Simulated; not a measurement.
# The chromium atom (septet): density functionals in def2-QZVPP, part 2 of 2

Gaussian basis; def2-QZVPP, all electrons in the functionals, frozen cores in the correlation of double hybrids and RPA. Earlier steps stand in the parts before.

## Step 15: wB97M-V (unrestricted)

in.yaml

```yaml
crystal:
  periodic: [false, false, false]
  atoms:
    - {symbol: Cr, position_ang: [0.000000, 0.000000, 0.000000]}
basis:
  gaussian: {orbitals: "def2-QZVPP.json"}
magnetization: {spin_polarized: true, initial_magnetization: 6}
hamiltonian: {xc: {name: wB97M-V}}
output: {orbitals: {seedname: orbitals}}
```

Command:

```bash
dft run in.yaml --threads 1 --pin off --events-out ev --progress --plain --max-ram 2611MiB
```

The log of the run:

```text
Functional definition: wB97M-V
  name "wB97M-V"
  cite "Mardirossian & Head-Gordon, J. Chem. Phys. 144, 214110 (2016) doi:10.1063/1.4952647"
  cite "Becke, J. Chem. Phys. 107, 8554 (1997) doi:10.1063/1.475007"
  cite "Vydrov & Van Voorhis, J. Chem. Phys. 133, 244103 (2010) doi:10.1063/1.3521275"
  # Of w^i u^j: cxij and so on, Table III.
  parameter omega = 0.3/bohr
  parameter cx = 0.15
  parameter cx01 = 1.007
  parameter cx10 = 0.259
  parameter css00 = 0.443
  parameter css04 = -1.437
  parameter css10 = -4.535
  parameter css20 = -3.390
  parameter css43 = 4.278
  parameter cos00 = 1.000
  parameter cos10 = 1.358
  parameter cos20 = 2.924
  parameter cos21 = -8.812
  parameter cos60 = -1.390
  parameter cos61 = 9.142
  parameter b = 6.0
  parameter c = 0.01
  gx(w, u) = 1 - cx + cx01*u + cx10*w
  gss(w, u) = css00 + css04*u^4 + css10*w + css20*w^2 + css43*w^4*u^3
  gos(w, u) = cos00 + cos10*w + (cos20 + cos21*u)*w^2 + (cos60 + cos61*u)*w^6
  exchange = spin_sum(e_x_unif_sr(omega)*gx(b97_w, b97_u_x)) + cx*exact_x_sr(omega) + exact_x_lr(omega)
  correlation = spin_sum(e_c_pw_mod_same_spin*gss(b97_w, b97_u_same))
      + integral(e_c_pw_mod_opposite_spin*gos(b97_w_opposite, b97_u_opposite)) + vv10(b, c)
555 factors; their error is unknown
70 factors; integrals over basis functions are off by at most 6.6e-4 eV
mean field evaluation 1: about -28414.9890 eV, gradient 3.9e1 eV
mean field evaluation 2: about -28411.2280 eV, gradient 5.7e1 eV
mean field evaluation 4: about -28418.9755 eV, gradient 3.0e-1 eV
mean field evaluation 8: about -28419.0162 eV, gradient 4.8e-2 eV
mean field -28419.01620821 eV, -1044.3795825508 hartree, gradient 1.1e-5 eV, S^2 12.000129; 0 other end points of the search recorded, 0 dependent functions left out
reference -28419.01624125 eV, -1044.3795837647 hartree; 15, 9 occupied and 78, 84 virtual orbitals, 555 factors
Total energy: -28419.01624125 eV, -1044.3795837647 hartree
```

It took 4.8 s on 1 thread of Intel Xeon, shared host; peak memory 0.25 GiB.

From the report: ⟨S²⟩ of the determinant 12.000 (pure septet: 12.00).

## Step 16: HSE06 (unrestricted)

in.yaml: that of step 15 with these lines changed.

```diff
@@ -7,3 +7,2 @@
 magnetization: {spin_polarized: true, initial_magnetization: 6}
-hamiltonian: {xc: {name: wB97M-V}}
-output: {orbitals: {seedname: orbitals}}
+hamiltonian: {xc: {name: HSE06}}
```

The command is unchanged.

The log of the run:

```text
Functional definition: HSE06
  name "HSE06"
  cite "Heyd, Scuseria & Ernzerhof, J. Chem. Phys. 118, 8207 (2003) doi:10.1063/1.1564060"
  cite "Krukau, Vydrov, Izmaylov & Scuseria, J. Chem. Phys. 125, 224106 (2006) doi:10.1063/1.2404663"
  cite "Heyd & Scuseria, J. Chem. Phys. 120, 7274 (2004) doi:10.1063/1.1668634"
  cite "Ernzerhof & Perdew, J. Chem. Phys. 109, 3313 (1998) doi:10.1063/1.476928"
  cite "Perdew, Burke & Ernzerhof, Phys. Rev. Lett. 77, 3865 (1996) doi:10.1103/PhysRevLett.77.3865"
  parent pbe
  parameter a = 0.25
  parameter omega = 0.11/bohr
  # The whole range is PBE's own exchange, as in plane waves. The composition of these papers is wPBEh.
  exchange = pbe_x - a*pbe_x_sr(omega) + a*exact_x_sr(omega)
  correlation = pbe_c
630 factors; their error is unknown
35 factors; integrals over basis functions are off by at most 2.0e-4 eV
mean field evaluation 1: about -28409.8374 eV, gradient 4.4e1 eV
mean field evaluation 2: about -28303.7836 eV, gradient 1.4e2 eV
mean field evaluation 4: about -28415.1116 eV, gradient 5.9e0 eV
mean field evaluation 8: about -28415.2848 eV, gradient 6.6e-3 eV
mean field -28415.28481992 eV, -1044.2424565603 hartree, gradient 9.8e-6 eV, S^2 12.000040; 0 other end points of the search recorded, 0 dependent functions left out
reference -28415.28485801 eV, -1044.2424579600 hartree; 15, 9 occupied and 78, 84 virtual orbitals, 630 factors
Total energy: -28415.28485801 eV, -1044.2424579600 hartree
```

Wall time 2.2 s (1 thread of Intel Xeon, shared host).

From the report: ⟨S²⟩ of the determinant 12.000 (pure septet: 12.00).

## Step 17: B2PLYP (unrestricted)

in.yaml: that of step 16 with these lines changed.

```diff
@@ -7,2 +7,3 @@
 magnetization: {spin_polarized: true, initial_magnetization: 6}
-hamiltonian: {xc: {name: HSE06}}
+hamiltonian: {xc: {name: B2PLYP}}
+correlation: {electrons: outside_noble_gas}
```

The command is unchanged.

The log of the run:

```text
Functional definition: B2PLYP
  name "B2PLYP"
  cite "Grimme, J. Chem. Phys. 124, 034108 (2006) doi:10.1063/1.2148954"
  cite "Becke, Phys. Rev. A 38, 3098 (1988) doi:10.1103/PhysRevA.38.3098"
  cite "Lee, Yang & Parr, Phys. Rev. B 37, 785 (1988) doi:10.1103/PhysRevB.37.785"
  parameter a = 0.53
  parameter c = 0.27
  exchange = (1 - a)*b88_x + a*exact_x
  correlation = (1 - c)*lyp_c + c*(mp2_os + mp2_ss)
605 factors; integrals over basis functions are off by at most 1.3e-4 eV
mean field evaluation 1: about -28408.7703 eV, gradient 3.9e1 eV
mean field evaluation 2: about -28408.7954 eV, gradient 3.8e1 eV
mean field evaluation 4: about -28412.6259 eV, gradient 1.8e0 eV
mean field evaluation 8: about -28412.6574 eV, gradient 7.8e-2 eV
mean field evaluation 16: about -28412.6574 eV, gradient 5.9e-6 eV
mean field evaluation 32: about -28406.3841 eV, gradient 1.2e1 eV
mean field evaluation 64: about -28409.4766 eV, gradient 5.8e-1 eV
mean field -28412.65742309 eV, -1044.1459015075 hartree, gradient 5.9e-6 eV, S^2 12.000164; 0 other end points of the search recorded, 0 dependent functions left out
9 core orbitals not correlated: weight in the atoms' cores, before any rotation towards them, 1.000 or more for the frozen orbitals, at most 0.000 for the correlated occupied ones
reference -28412.65753485 eV, -1044.1459056147 hartree; 6, 0 occupied and 78, 84 virtual orbitals, 605 factors
second order -3.32689200 eV of doubles, -0.00000000 eV of singles
Total energy: -28413.55579569 eV, -1044.1789160918 hartree
```

Run time: 7.5 s. Hardware: 1 thread of Intel Xeon, shared host.

From the report: ⟨S²⟩ of the determinant 12.000 (pure septet: 12.00).

## Step 18: PBE-QIDH (unrestricted)

in.yaml: that of step 17 with these lines changed.

```diff
@@ -7,3 +7,3 @@
 magnetization: {spin_polarized: true, initial_magnetization: 6}
-hamiltonian: {xc: {name: B2PLYP}}
+hamiltonian: {xc: {name: PBE-QIDH}}
 correlation: {electrons: outside_noble_gas}
```

Launched as before.

The log of the run:

```text
Functional definition: PBE-QIDH
  name "PBE-QIDH"
  cite "Brémond, Sancho-García, Pérez-Jiménez & Adamo, J. Chem. Phys. 141, 031101 (2014) doi:10.1063/1.4890314"
  cite "Perdew, Burke & Ernzerhof, Phys. Rev. Lett. 77, 3865 (1996) doi:10.1103/PhysRevLett.77.3865"
  parameter a = 3^(-1/3)
  parameter c = 1/3
  exchange = (1 - a)*pbe_x + a*exact_x
  correlation = (1 - c)*pbe_c + c*(mp2_os + mp2_ss)
605 factors; integrals over basis functions are off by at most 1.3e-4 eV
mean field evaluation 1: about -28404.6551 eV, gradient 3.6e1 eV
mean field evaluation 2: about -28404.6786 eV, gradient 3.6e1 eV
mean field evaluation 4: about -28407.9399 eV, gradient 1.0e0 eV
mean field evaluation 8: about -28407.9640 eV, gradient 1.0e-1 eV
mean field evaluation 16: about -28407.9641 eV, gradient 4.8e-6 eV
mean field -28407.96413157 eV, -1043.9734262255 hartree, gradient 4.8e-6 eV, S^2 12.000038; 0 other end points of the search recorded, 0 dependent functions left out
9 core orbitals not correlated: weight in the atoms' cores, before any rotation towards them, 1.000 or more for the frozen orbitals, at most 0.000 for the correlated occupied ones
reference -28407.96414299 eV, -1043.9734266451 hartree; 6, 0 occupied and 78, 84 virtual orbitals, 605 factors
second order -3.03882896 eV of doubles, -0.00000000 eV of singles
Total energy: -28408.97708597 eV, -1044.0106516133 hartree
```

Wall time 3.1 s (1 thread of Intel Xeon, shared host).

From the report: ⟨S²⟩ of the determinant 12.000 (pure septet: 12.00).

## Step 19: Side by side

```
functional  energy (eV)    ⟨S²⟩    time
     SPW92  -28359.6574  12.000  0.95 s
       PBE  -28414.7834  12.000   1.7 s
      BLYP  -28422.0362  12.000   1.9 s
    revPBE  -28418.4743  12.000   1.8 s
    r2SCAN  -28420.5840  12.000   2.6 s
    B97M-V  -28414.5827  12.000   4.6 s
      PBE0  -28415.4733  12.000     2 s
     B3LYP  -28421.6065  12.000   1.9 s
   r2SCANh  -28420.3249  12.000   2.8 s
   r2SCAN0  -28419.9556  12.000   2.8 s
     BHLYP  -28420.1839  12.000     2 s
 CAM-B3LYP  -28422.1796  12.000   2.6 s
   wB97X-V  -28416.8287  12.000   4.5 s
   wB97M-V  -28419.0162  12.000   4.8 s
     HSE06  -28415.2849  12.000   2.2 s
    B2PLYP  -28413.5558  12.000   7.5 s
  PBE-QIDH  -28408.9771  12.000   3.1 s
```

Orbital levels of the runs that wrote orbitals: PBE HOMO -3.80, LUMO -1.29 eV; PBE0 HOMO -4.85, LUMO -0.65 eV; wB97M-V HOMO -6.51, LUMO 0.36 eV.

## Step 20: What came out

This closing draws on all 2 parts.

| quantity | value |
| --- | --- |
| spread of total energies | 62.5 eV |
| quickest, slowest | SPW92 0.95 s, B2PLYP 7.5 s |

What this shows: Total energies of different functionals can't be ranked; only differences within one functional count. These atomic energies are the zero for atomisation energies at the same level.
